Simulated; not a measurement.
# PC5: one candidate of a structure search, part 2 of 3

Aim: relax a trial structure of PC5 and see where it ends.

DFT PBE, scalar-relativistic, plane waves, PAW. Earlier steps stand in the parts before.

## (4) A loose first relaxation

input.yaml reads:

```yaml
crystal:
  lattice:
    - [0.0, 3.40526159, 3.40526159]
    - [3.40526159, 0.0, 3.40526159]
    - [3.40526159, 3.40526159, 0.0]
  atoms:
    - { symbol: P, position: [0.0, 0.0, 0.0] }
    - { symbol: C, position: [0.25, 0.25, 0.25] }
    - { symbol: C, position: [0.62377221, 0.12868336, 0.62377221] }
    - { symbol: C, position: [0.62377221, 0.62377221, 0.12868336] }
    - { symbol: C, position: [0.62377221, 0.62377221, 0.62377221] }
    - { symbol: C, position: [0.12868336, 0.62377221, 0.62377221] }
basis:
  ecutwfc: 420
kpoints:
  mp_grid: { grid: [4, 4, 4] }
hamiltonian:
  xc: pbe
scf:
  occupations: { method: gaussian, width: 0.1 }
  lower_state_search: "off"
output:
  forces: true
  stress: true
  eigenvalues: true
relax:
  adjacent_minimum: "off"
  f_tol: 0.04
  max_steps: 70
  cell: { stress_tol: 0.4 }
```

The run is started by

```bash
$ dft run input.yaml --threads 1 --pin off --max-ram 2560MiB --backend cpu --events-out ev --progress --plain --runs-dir out
```

Standard output:

```text
Warning: RAYON_NUM_THREADS=1 ignored (pool sized by the plan → 1); use --threads N
Engine: dft, aarch64-unknown-linux-gnu
Pseudopotentials: kind: paw
Pseudopotential: P, paw, valence charge 5, recommended cutoff 420 eV (normal), P.paw
Pseudopotential: C, paw, valence charge 4, recommended cutoff 420 eV (normal), C.paw
Functional definition: PBE
  parameter kappa = 0.804
  parameter beta = 0.06672455060314922
  exchange = pbe_x(kappa = kappa, mu = beta*pi^2/3)
  correlation = pbe_c(beta = beta)
Crystal: 6 atoms, lattice volume = 78.974 Å³
Basis set: ecut = 420 eV, 1471 PW (Γ), exchange–correlation on 72×72×72 points (8 copies of the dense FFT grid, shifted against one another)
Bands: 19, of which v1, the nominal top of the filled ones, is band 13 counted from 1 (12 counted from 0)
Symmetry: 24 space group operations
Space group: F-43m (ITA 216), of the structure as read, at distance tolerance 4.3e-5 Å
k-points: 8 of 64 (time reversal used)
Non-local potential: P, projectors of the file, l = 0: 2, l = 1: 2, l = 2: 2
Non-local potential: C, projectors of the file, l = 0: 2, l = 1: 2, l = 2: 1
PAW form: soft (Blöchl's): semilocal exchange-correlation on the pseudo side does not see the compensation charge
PAW one-centre angular grid: P, 110 points (default); XC on 64 Gauss nodes
PAW one-centre angular grid: C, 110 points (default); XC on 64 Gauss nodes
Initial density: superposition of atomic densities (neutral atoms: chi_scale 0, normalization atom), corrected by the library's trained network
Initial wavefunctions: pseudopotential atomic-orbital guess
Functional: x = pbe(κ = 0.804, μ = 0.2195149727645171), c = pbe(β = 0.06672455060314922)
SCF iter   1: F=—  HF=-1983.210158 eV  |F-HF|=—  |Δ(HF+E_count)|=         —  Δρ=2.52e-3  dr2=6.56e-3  ethr=1.77e-3  ⟨swp⟩=5.6  Hψ=701  notcnv=0
preconditioner: auto → none  [insulator: Δε(μ)=0.186 eV  Ē_g=6.983 eV  σ=0.100 eV  W_gap=0.67  n_scr=14 (ndim 8)  ℏωp=20.9 eV  f_vac=0.000  D(μ)=6.16/eV (n_scr^D=64)  ε∞_Penn≈10.0]
SCF iter   2: F=—  HF=-1983.206819 eV  |F-HF|=—  |Δ(HF+E_count)|=   3.34e-3  Δρ=8.70e-4  dr2=4.90e-4  ethr=2.62e-5  ⟨swp⟩=2.2  Hψ=323  notcnv=0  defer=1
SCF iter   3: F=—  HF=-1983.206983 eV  |F-HF|=—  |Δ(HF+E_count)|=   1.64e-4  Δρ=2.07e-4  dr2=2.13e-5  ethr=1.96e-6  ⟨swp⟩=2.6  Hψ=247  notcnv=0  defer=1
SCF iter   4: F=—  HF=-1983.207011 eV  |F-HF|=—  |Δ(HF+E_count)|=   2.80e-5  Δρ=7.32e-5  dr2=4.89e-6  ethr=8.51e-8  ⟨swp⟩=2.2  Hψ=246  notcnv=0  defer=1
SCF iter   5: F=—  HF=-1983.207010 eV  |F-HF|=—  |Δ(HF+E_count)|=   3.09e-7  Δρ=1.52e-5  dr2=1.20e-7  ethr=1.95e-8  ⟨swp⟩=2.0  Hψ=230  notcnv=0  defer=1
SCF iter   6: F=-1983.207011 eV  HF=-1983.207011 eV  |F-HF|=5.73e-9  |Δ(HF+E_count)|=   1.35e-7  Δρ=2.95e-6  dr2=3.01e-9  ethr=4.00e-10  ⟨swp⟩=8.4  Hψ=702  notcnv=0
SCF 1 converged in 6 iterations: F = -1983.207011 eV  dr2 = 3.01e-9
relax step   1: F+E_penalty+E_count = -1983.20701051 eV  Δ(F+E_penalty+E_count) = +0.000e0 eV  max|allowed force component| = 2.299e-1 eV/Å  Δτ_max = 0.0000 Å  P = -25.213 GPa  Ω = 78.974 Å³  (6 SCF iters, dr2 threshold 1.00e-7 eV, accepted)
Crystal: 6 atoms, lattice volume = 67.971 Å³
Basis set: ecut = 420 eV, 1363 PW (Γ), exchange–correlation on 72×72×72 points (8 copies of the dense FFT grid, shifted against one another)
Initial density: handed on by an earlier stage of this run
Initial wavefunctions: those handed on with the density
iter 1 solved again at ethr=1.67e-4 eV; its pass at ethr=3.10e-3 eV (dr2=4.18e-2 eV) is discarded
SCF iter   1: F=—  HF=-1984.958663 eV  |F-HF|=—  |Δ(HF+E_count)|=         —  Δρ=6.64e-3  dr2=4.14e-2  ethr=1.67e-4  ⟨swp⟩=1.4  Hψ=1152  notcnv=0
preconditioner: auto → none  [insulator: Δε(μ)=0.109 eV  Ē_g=7.590 eV  σ=0.100 eV  W_gap=0.55  n_scr=14 (ndim 8)  ℏωp=22.5 eV  f_vac=0.000  D(μ)=4.10/eV (n_scr^D=50)  ε∞_Penn≈9.8]
SCF iter   2: F=—  HF=-1984.951715 eV  |F-HF|=—  |Δ(HF+E_count)|=   6.95e-3  Δρ=2.25e-3  dr2=4.17e-3  ethr=1.66e-4  ⟨swp⟩=1.8  Hψ=176  notcnv=0
SCF iter   3: F=—  HF=-1984.951503 eV  |F-HF|=—  |Δ(HF+E_count)|=   2.13e-4  Δρ=7.25e-4  dr2=2.58e-4  ethr=1.67e-5  ⟨swp⟩=2.4  Hψ=220  notcnv=0
SCF iter   4: F=—  HF=-1984.951488 eV  |F-HF|=—  |Δ(HF+E_count)|=   1.51e-5  Δρ=2.23e-4  dr2=2.81e-5  ethr=1.03e-6  ⟨swp⟩=2.0  Hψ=243  notcnv=0
SCF iter   5: F=—  HF=-1984.951496 eV  |F-HF|=—  |Δ(HF+E_count)|=   8.32e-6  Δρ=4.44e-5  dr2=8.10e-7  ethr=1.12e-7  ⟨swp⟩=2.2  Hψ=240  notcnv=0
SCF iter   6: F=-1984.951496 eV  HF=-1984.951496 eV  |F-HF|=5.41e-9  |Δ(HF+E_count)|=   6.17e-7  Δρ=6.89e-6  dr2=2.25e-8  ethr=2.40e-9  ⟨swp⟩=6.1  Hψ=692  notcnv=0
SCF 2 converged in 6 iterations: F = -1984.951496 eV  dr2 = 2.25e-8
relax step   2: F+E_penalty+E_count = -1984.95149649 eV  Δ(F+E_penalty+E_count) = -1.744e0 eV  max|allowed force component| = 5.794e-1 eV/Å  Δτ_max = 0.0159 Å  P = -23.345 GPa  Ω = 67.971 Å³  energy of the carried Pulay correction = +2.031e-2 eV  (6 SCF iters, dr2 threshold 6.00e-7 eV, accepted)
Crystal: 6 atoms, lattice volume = 58.046 Å³
Basis set: ecut = 420 eV, 1139 PW (Γ), exchange–correlation on 72×72×72 points (8 copies of the dense FFT grid, shifted against one another)
iter 1 solved again at ethr=2.19e-3 eV; its pass at ethr=3.10e-3 eV (dr2=5.47e-1 eV) is discarded
SCF iter   1: F=—  HF=-1987.090853 eV  |F-HF|=—  |Δ(HF+E_count)|=         —  Δρ=2.59e-2  dr2=5.60e-1  ethr=2.19e-3  ⟨swp⟩=1.0  Hψ=1134  notcnv=0
preconditioner: auto → Kerker (q_TF=auto, 2.371 Å⁻¹)  [metal: Δε(μ)=0.014 eV  Ē_g=8.492 eV  σ=0.100 eV  W_gap=0.08  n_scr=14 (ndim 8)  ℏωp=24.4 eV  f_vac=0.000  D(μ)=2.53/eV (n_scr^D=14)]
SCF iter   2: F=—  HF=-1987.023120 eV  |F-HF|=—  |Δ(HF+E_count)|=   6.77e-2  Δρ=1.28e-2  dr2=1.55e-1  ethr=2.19e-3  ⟨swp⟩=1.0  Hψ=152  notcnv=0
SCF iter   3: F=—  HF=-1986.996942 eV  |F-HF|=—  |Δ(HF+E_count)|=   2.62e-2  Δρ=1.37e-3  dr2=1.30e-3  ethr=6.21e-4  ⟨swp⟩=2.2  Hψ=215  notcnv=0
SCF iter   4: F=—  HF=-1986.996891 eV  |F-HF|=—  |Δ(HF+E_count)|=   5.17e-5  Δρ=2.40e-4  dr2=4.35e-5  ethr=5.20e-6  ⟨swp⟩=2.1  Hψ=273  notcnv=0
SCF iter   5: F=—  HF=-1986.996887 eV  |F-HF|=—  |Δ(HF+E_count)|=   3.49e-6  Δρ=4.02e-5  dr2=5.94e-7  ethr=1.74e-7  ⟨swp⟩=1.9  Hψ=191  notcnv=0
SCF iter   6: F=-1986.996887 eV  HF=-1986.996887 eV  |F-HF|=4.28e-9  |Δ(HF+E_count)|=   1.89e-7  Δρ=6.87e-6  dr2=2.28e-8  ethr=2.37e-9  ⟨swp⟩=4.4  Hψ=746  notcnv=0
SCF 3 converged in 6 iterations: F = -1986.996887 eV  dr2 = 2.28e-8
relax step   3: F+E_penalty+E_count = -1986.99688739 eV  Δ(F+E_penalty+E_count) = -2.045e0 eV  max|allowed force component| = 1.724e0 eV/Å  Δτ_max = 0.0919 Å  P = -16.310 GPa  Ω = 58.046 Å³  energy of the carried Pulay correction = +4.145e-2 eV  (6 SCF iters, dr2 threshold 6.00e-7 eV, accepted)
[... from here on, the SCF cycles and remarks between the steps are left out ...]
relax step   4: F+E_penalty+E_count = -1989.50195211 eV  Δ(F+E_penalty+E_count) = -2.505e0 eV  max|allowed force component| = 9.226e-1 eV/Å  Δτ_max = 0.1920 Å  P = +10.134 GPa  Ω = 49.433 Å³  energy of the carried Pulay correction = +6.243e-2 eV  (8 SCF iters, dr2 threshold 6.00e-7 eV, accepted)
relax step   5: F+E_penalty+E_count = -1988.06307510 eV  Δ(F+E_penalty+E_count) = +1.439e0 eV  max|allowed force component| = 5.576e0 eV/Å  Δτ_max = 0.1946 Å  P = +34.658 GPa  Ω = 53.349 Å³  energy of the carried Pulay correction = +5.256e-2 eV  (7 SCF iters, dr2 threshold 6.00e-7 eV, rejected (line search))
relax step   6: F+E_penalty+E_count = -1989.82630388 eV  Δ(F+E_penalty+E_count) = -3.244e-1 eV  max|allowed force component| = 6.117e-1 eV/Å  Δτ_max = 0.0418 Å  P = +1.307 GPa  Ω = 53.662 Å³  energy of the carried Pulay correction = +5.179e-2 eV  (8 SCF iters, accepted)
relax step   7: F+E_penalty+E_count = -1989.90953408 eV  Δ(F+E_penalty+E_count) = -8.323e-2 eV  max|allowed force component| = 1.619e-1 eV/Å  Δτ_max = 0.0312 Å  P = +1.096 GPa  Ω = 55.292 Å³  energy of the carried Pulay correction = +4.787e-2 eV  (6 SCF iters, dr2 threshold 6.00e-7 eV, accepted)
relax step   8: F+E_penalty+E_count = -1989.91612321 eV  Δ(F+E_penalty+E_count) = -6.589e-3 eV  max|allowed force component| = 8.127e-2 eV/Å  Δτ_max = 0.0150 Å  P = +0.449 GPa  Ω = 56.364 Å³  energy of the carried Pulay correction = +4.534e-2 eV  (6 SCF iters, dr2 threshold 6.00e-7 eV, accepted)
relax step   9: F+E_penalty+E_count = -1989.91683702 eV  Δ(F+E_penalty+E_count) = -7.138e-4 eV  max|allowed force component| = 8.461e-3 eV/Å  Δτ_max = 0.0032 Å  P = -0.036 GPa  Ω = 56.370 Å³  energy of the carried Pulay correction = +4.532e-2 eV  (6 SCF iters, dr2 threshold 5.03e-7 eV, accepted)
relax step  10: F+E_penalty+E_count = -1989.90247677 eV  Δ(F+E_penalty+E_count) = +1.436e-2 eV  max|allowed force component| = 1.020e-2 eV/Å  Δτ_max = 0.0000 Å  P = -0.440 GPa  Ω = 56.370 Å³  stress off target by 4.40e-1 GPa  SCF on the basis re-selected at this cell (its energy is not comparable with the rows above)  (6 SCF iters)
relax step  11: F+E_penalty+E_count = -1989.90335408 eV  Δ(F+E_penalty+E_count) = -8.773e-4 eV  max|allowed force component| = 2.152e-4 eV/Å  Δτ_max = 0.0009 Å  P = +0.062 GPa  Ω = 56.126 Å³  energy of the carried Pulay correction = +6.190e-4 eV  (6 SCF iters, dr2 threshold 4.84e-7 eV, accepted)
iter 1 solved again at ethr=1.39e-7 eV; its pass at ethr=3.10e-3 eV (dr2=3.48e-5 eV) is discarded
SCF iter   1: F=—  HF=-1989.902515 eV  |F-HF|=—  |Δ(HF+E_count)|=         —  Δρ=2.86e-5  dr2=8.28e-8  ethr=1.39e-7  ⟨swp⟩=3.0  Hψ=1265  notcnv=0
preconditioner: auto → Kerker (q_TF=auto, 2.384 Å⁻¹)  [metal: Δε(μ)=0.085 eV  Ē_g=9.401 eV  σ=0.100 eV  W_gap=0.39  n_scr=14 (ndim 8)  ℏωp=24.8 eV  f_vac=0.000  D(μ)=2.84/eV (n_scr^D=26)]
SCF iter   2: F=—  HF=-1989.902513 eV  |F-HF|=—  |Δ(HF+E_count)|=   1.66e-6  Δρ=1.54e-5  dr2=2.32e-8  ethr=3.31e-10  ⟨swp⟩=2.0  Hψ=237  notcnv=0
iter 3 did not close the SCF: its close was put off for the readings that it lacked (scf_convergence_deferred on its scf_iter line)
SCF iter   3: F=-1989.902513 eV  HF=-1989.902513 eV  |F-HF|=5.34e-11  |Δ(HF+E_count)|=   5.70e-8  Δρ=7.20e-7  dr2=1.10e-10  ethr=9.29e-11  ⟨swp⟩=2.0  Hψ=249  notcnv=0
iter 4 did not close the SCF: its close was put off for the readings that it lacked (scf_convergence_deferred on its scf_iter line)
SCF iter   4: F=-1989.902513 eV  HF=-1989.902513 eV  |F-HF|=4.09e-12  |Δ(HF+E_count)|=  6.93e-11  Δρ=1.11e-7  dr2=9.24e-12  ethr=1.00e-12  ⟨swp⟩=2.4  Hψ=251  notcnv=0
iter 5 did not close the SCF: its close was put off for the readings that it lacked (scf_convergence_deferred on its scf_iter line)
SCF iter   5: F=-1989.902513 eV  HF=-1989.902513 eV  |F-HF|=6.82e-13  |Δ(HF+E_count)|=    0.00e0  Δρ=3.94e-8  dr2=1.02e-12  ethr=1.00e-12  ⟨swp⟩=1.1  Hψ=153  notcnv=0
iter 6 did not close the SCF: its close was put off for the readings that it lacked (scf_convergence_deferred on its scf_iter line)
SCF iter   6: F=-1989.902513 eV  HF=-1989.902513 eV  |F-HF|=0.00e0  |Δ(HF+E_count)|=  4.55e-13  Δρ=1.00e-8  dr2=5.61e-14  ethr=1.00e-12  ⟨swp⟩=1.0  Hψ=152  notcnv=0
SCF iter   7: F=-1989.902513 eV  HF=-1989.902513 eV  |F-HF|=4.55e-13  |Δ(HF+E_count)|=  2.27e-13  Δρ=2.12e-9  dr2=2.68e-15  ethr=1.00e-12  ⟨swp⟩=3.2  Hψ=535  notcnv=0
SCF 12 converged in 7 iterations: F = -1989.902513 eV  dr2 = 2.68e-15
relax step  12: F+E_penalty+E_count = -1989.90251332 eV  Δ(F+E_penalty+E_count) = +8.408e-4 eV  max|allowed force component| = 4.966e-4 eV/Å  Δτ_max = 0.0000 Å  P = +0.049 GPa  Ω = 56.126 Å³  stress off target by 4.89e-2 GPa  SCF on the basis re-selected at this cell (its energy is not comparable with the rows above)  (7 SCF iters)
basis re-selected at this cell: Δ(F+E_penalty+E_count) = +8.408e-4 eV, ΔP = -0.013 GPa vs the last step (what re-selecting the basis moved, of the pressure what is left beyond the Pulay correction that the steps carried, after the strain that the cell walked since its last selection, with what the two solves' SCF thresholds leave and, on support functions, any second-order correction that the steps lacked; it is no measure of the basis error at this ecutwfc). This SCF's stress stands 4.89e-2 GPa from its target on what of the cell is left free (relax.cell.stress_tol is 4.00e-1 GPa) and its largest allowed force component is 4.97e-4 eV/Å (relax.f_tol is 4.00e-2 eV/Å): within both
SCF converged after 7 iterations
Free energy (F): -1989.902513 eV
Harris-Foulkes:  -1989.902513 eV  (|F-HF|=4.55e-13)
Internal energy: -1989.888293 eV  (E = F + TS)
E sigma→0 (E₀):  -1989.895403 eV
Entropy (-TS):   -0.014221 eV (-2.370 meV/atom)
Fermi energy:    8.289837 eV
--- Per-component energies (eV) ---
  E_band       = 38.238051
  E_kinetic    = 478.145472
  E_local      = -485.163127  (includes V_loc(G=0)·N_el)
  E_nonlocal   = 174.020519
  E_hartree    = 124.856978
  E_xc         = -292.239181
  E_vxc        = -346.054956  (∫ρ·V_xc dr)
  E_paw        = -1058.717332  (= ΣΔE_a)
  E_vpaw       = -32.423834  (= ΣTr[D̂ρ^β])
  E_aug_tail   = 0.000021  (compensation charges beyond the density's cutoff)
  E_ewald      = -930.791642
  E_smearing   = -0.014221  (= −TS)
  E_closure    = -0.000000  (closes the sum)
  Σ components = -1989.902513   (vs F -1989.902513, Δ=0.00e0)
--- Forces (eV/Å), atoms counted from 1 ---
  atom   1  P     -0.00000000     0.00000000     0.00000000
  atom   2  C     -0.00000000    -0.00000000    -0.00000000
  atom   3  C      0.00049660    -0.00049660     0.00049660
  atom   4  C      0.00049660     0.00049660    -0.00049660
  atom   5  C     -0.00049660    -0.00049660    -0.00049660
  atom   6  C     -0.00049660     0.00049660     0.00049660
  max |Σ_I F_I| component: 7.15e-16 eV/Å
--- Stress (GPa, compression-positive) ---
        0.048880      -0.000000      -0.000000
       -0.000000       0.048880       0.000000
       -0.000000       0.000000       0.048880
  P = ⅓ Tr σ = 0.0489 GPa (0.489 kbar)
--- Band table (eV; the first three rows and the last of 8) ---
  k-point 0: bands = ["-12.0911", "-4.0145", "-0.4792", "-0.4792", "-0.4792", "1.4732", "4.5252", "4.5252", "4.5252", "5.1415", "5.8984", "5.8984", "6.9503", "6.9503", "6.9503", "11.4726", "11.4726", "11.4726", "16.7965"]
  k-point 1: bands = ["-11.9364", "-4.5185", "-0.6198", "-0.5997", "-0.5997", "1.2117", "3.6800", "3.9844", "3.9844", "5.8025", "5.8025", "6.6885", "8.6241", "9.0083", "9.0083", "10.7576", "11.1303", "11.1303", "15.6052"]
  k-point 2: bands = ["-11.7677", "-4.9698", "-1.1727", "-0.6928", "-0.6928", "1.5882", "3.2600", "3.2600", "3.7725", "6.7557", "7.5895", "7.5895", "8.5871", "8.5871", "9.5586", "11.5779", "11.5970", "11.5970", "14.8789"]
  k-point 7: bands = ["-11.6788", "-3.7726", "-3.4449", "-2.3361", "0.5024", "1.7994", "2.4688", "4.3182", "6.2997", "7.3682", "7.6766", "7.6970", "8.2062", "9.4093", "9.5206", "9.8647", "11.4235", "11.7428", "14.2789"]
--- Relaxed structure (10 steps of the walk, 9 accepted, 2 SCFs on fresh bases) ---
  F+E_penalty+E_count = -1989.90251332 eV   max|allowed force component| = 4.966e-4 eV/Å   (the final SCF, on the basis selected at the relaxed cell)
  cell:  # Å, volume = 56.1263 Å³
    - [-5.664179756087031e-34, 3.0388705610231384, 3.0388705610231384]
    - [3.0388705610231384, 1.1371446430190126e-33, 3.0388705610231384]
    - [3.0388705610231384, 3.0388705610231384, -2.3340725613516043e-33]
  atoms:
    - { symbol: P, position: [-5.1890468898902635e-17, -5.4204104893818353e-17, -4.981031910530863e-17] }
    - { symbol: C, position: [0.24999999999999994, 0.24999999999999994, 0.24999999999999994] }
    - { symbol: C, position: [0.5912481593616014, 0.2262555219151955, 0.5912481593616014] }
    - { symbol: C, position: [0.5912481593616014, 0.5912481593616014, 0.2262555219151955] }
    - { symbol: C, position: [0.5912481593616014, 0.5912481593616014, 0.5912481593616014] }
    - { symbol: C, position: [0.2262555219151955, 0.5912481593616014, 0.5912481593616014] }
```

Run time: 23 s. Hardware: 1 thread of Arm Neoverse V1, shared host; peak memory 0.31 GiB.

Relaxation path:

```
step  E - E(step 1) (eV/cell)  largest force component (eV/Å)  pressure (GPa)  volume (Å³)
   1                   0.0000                          0.2299          -25.21        78.97
   2                  -1.7445                          0.5794          -23.34        67.97
   3                  -3.7899                          1.7237          -16.31        58.05
   4                  -6.2949                          0.9226           10.13        49.43
   5                  -4.8561                          5.5764           34.66        53.35
   6                  -6.6193                          0.6117            1.31        53.66
   7                  -6.7025                          0.1619            1.10        55.29
   8                  -6.7091                          0.0813            0.45        56.36
   9                  -6.7098                          0.0085           -0.04        56.37
  10                  -6.6955                          0.0102           -0.44        56.37
  11                  -6.6963                          0.0002            0.06        56.13
  12                  -6.6955                          0.0005            0.05        56.13
```

Step 1 is the start. Steps 10, 12 each repeat the geometry before them on a plane-wave basis chosen anew, so the energy can jump there without any move. Step 5 was tried and not accepted.

Lengths and angles in the start's conventional setting:

|  | before | after | change |
| --- | --- | --- | --- |
| a (Å) | 6.811 | 6.078 | -10.8 % |
| b (Å) | 6.811 | 6.078 | -10.8 % |
| c (Å) | 6.811 | 6.078 | -10.8 % |
| volume (Å³/atom) | 13.16 | 9.35 | -28.9 % |
| shortest distance (Å) | 2.384 | 1.569 | -34.2 % |
| space group (0.01 Å) | F-43m | F-43m | same |

Forces and stress were held to the start's 24 operations: a distortion of lower symmetry was not tested.

## (5) Another rough relaxation

The end of the coarse run is made exact in the group found at a tolerance of 0.06 Å and reduced to its primitive cell.

input.yaml reads:

```yaml
crystal:
  lattice:
    - [0.0, 3.038870561, 3.038870561]
    - [3.038870561, 0.0, 3.038870561]
    - [3.038870561, 3.038870561, 0.0]
  atoms:
    - { symbol: P, position: [0.0, 0.0, 0.0] }
    - { symbol: C, position: [0.75, 0.75, 0.75] }
    - { symbol: C, position: [0.7737444781, 0.4087518406, 0.4087518406] }
    - { symbol: C, position: [0.4087518406, 0.4087518406, 0.4087518406] }
    - { symbol: C, position: [0.4087518406, 0.7737444781, 0.4087518406] }
    - { symbol: C, position: [0.4087518406, 0.4087518406, 0.7737444781] }
basis:
  ecutwfc: 420
kpoints:
  mp_grid: { grid: [6, 6, 6] }
hamiltonian:
  xc: pbe
scf:
  occupations: { method: gaussian, width: 0.1 }
  lower_state_search: "off"
output:
  forces: true
  stress: true
  eigenvalues: true
relax:
  adjacent_minimum: "off"
  f_tol: 0.04
  max_steps: 70
  cell: { stress_tol: 0.4 }
```

The run is started by

```bash
$ dft run input.yaml --threads 1 --pin off --max-ram 2560MiB --backend cpu --events-out ev --progress --plain --runs-dir out
```

Standard output (excerpt; [...] marks lines left out):

```text
[...]
relax step   3: F+E_penalty+E_count = -1989.87566385 eV  Δ(F+E_penalty+E_count) = +1.153e-3 eV  max|allowed force component| = 3.849e-2 eV/Å  Δτ_max = 0.0000 Å  P = +0.313 GPa  Ω = 55.624 Å³  stress off target by 3.13e-1 GPa  SCF on the basis re-selected at this cell (its energy is not [...]
SCF converged after 7 iterations
Free energy (F): -1989.875664 eV
[...]
E sigma→0 (E₀):  -1989.869921 eV
[...]
  atoms:
    - { symbol: P, position: [2.7791253416006456e-17, 2.7743683015503066e-17, 2.771989781525137e-17] }
    - { symbol: C, position: [0.75, 0.75, 0.75] }
    - { symbol: C, position: [0.7747472129790356, 0.4084175956736549, 0.40841759567365477] }
    - { symbol: C, position: [0.4084175956736549, 0.4084175956736549, 0.4084175956736549] }
    - { symbol: C, position: [0.4084175956736549, 0.7747472129790356, 0.40841759567365477] }
    - { symbol: C, position: [0.4084175956736549, 0.4084175956736549, 0.7747472129790356] }
```

It took 7.7 s on 1 thread of Arm Neoverse V1, shared host; peak memory 0.31 GiB.

## (6) Spin check on a coarse mesh

input.yaml reads:

```yaml
crystal:
  lattice:
    - [0.0, 3.0297760365, 3.0297760365]
    - [3.0297760365, 0.0, 3.0297760365]
    - [3.0297760365, 3.0297760365, 0.0]
  atoms:
    - { symbol: P, position: [0.0, 0.0, 0.0] }
    - { symbol: C, position: [0.25, 0.25, 0.25], spin: 1.0 }
    - { symbol: C, position: [0.5915824043, 0.5915824043, 0.225252787], spin: 1.0 }
    - { symbol: C, position: [0.5915824043, 0.225252787, 0.5915824043], spin: 1.0 }
    - { symbol: C, position: [0.225252787, 0.5915824043, 0.5915824043], spin: 1.0 }
    - { symbol: C, position: [0.5915824043, 0.5915824043, 0.5915824043], spin: 1.0 }
basis:
  ecutwfc: 420
kpoints:
  mp_grid: { grid: [6, 6, 6] }
hamiltonian:
  xc: pbe
scf:
  occupations: { method: gaussian, width: 0.1 }
  lower_state_search: "off"
output:
  forces: true
  stress: true
  eigenvalues: true
  populations: true
magnetization:
  spin_polarized: true
```

The run is started by

```bash
$ dft run input.yaml --threads 1 --pin off --max-ram 2560MiB --backend cpu --events-out ev --progress --plain --runs-dir out
```

Standard output (excerpt; [...] marks lines left out):

```text
[...]
SCF converged after 18 iterations
Magnetization: 0.0000 μB (12.5000 up, 12.5000 down)
Absolute magnetization: 0.0000 μB (∫|ρ↑−ρ↓|, with the PAW one-centre terms)
Spin contamination: 0.0000 ħ² per cell (⟨S²⟩ above its minimum at these occupations)
[...]
--- Löwdin populations: 6 sites ---
  site symbol       q [e]    m [muB]
     0      P      4.1939     0.0000
     1      C      4.0861     0.0000
     2      C      4.1116    -0.0000
     3      C      4.1116    -0.0000
     4      C      4.1116    -0.0000
     5      C      4.1116    -0.0000
  spilling = 0.010943 (of n_electrons = 25.000000)
```

Run time: 9.1 s. Hardware: 1 thread of Arm Neoverse V1, shared host; peak memory 0.31 GiB.

Per atom:

```csv
atom,Löwdin electrons
P1,4.19
C2,4.09
C3,4.11
C4,4.11
C5,4.11
C6,4.11
```

The Löwdin counts miss 0.27 of the 25 electrons, which the atomic orbitals do not span, so they are no charges.

The same cell is solved with trial moments on C. The largest site moment that stays is 0.00 μB and the cell's total 0.00 μB. The workflow keeps spin only above 0.25 μB on a site, so the next run goes without spin.

(Part 2 of 3 ends here.)
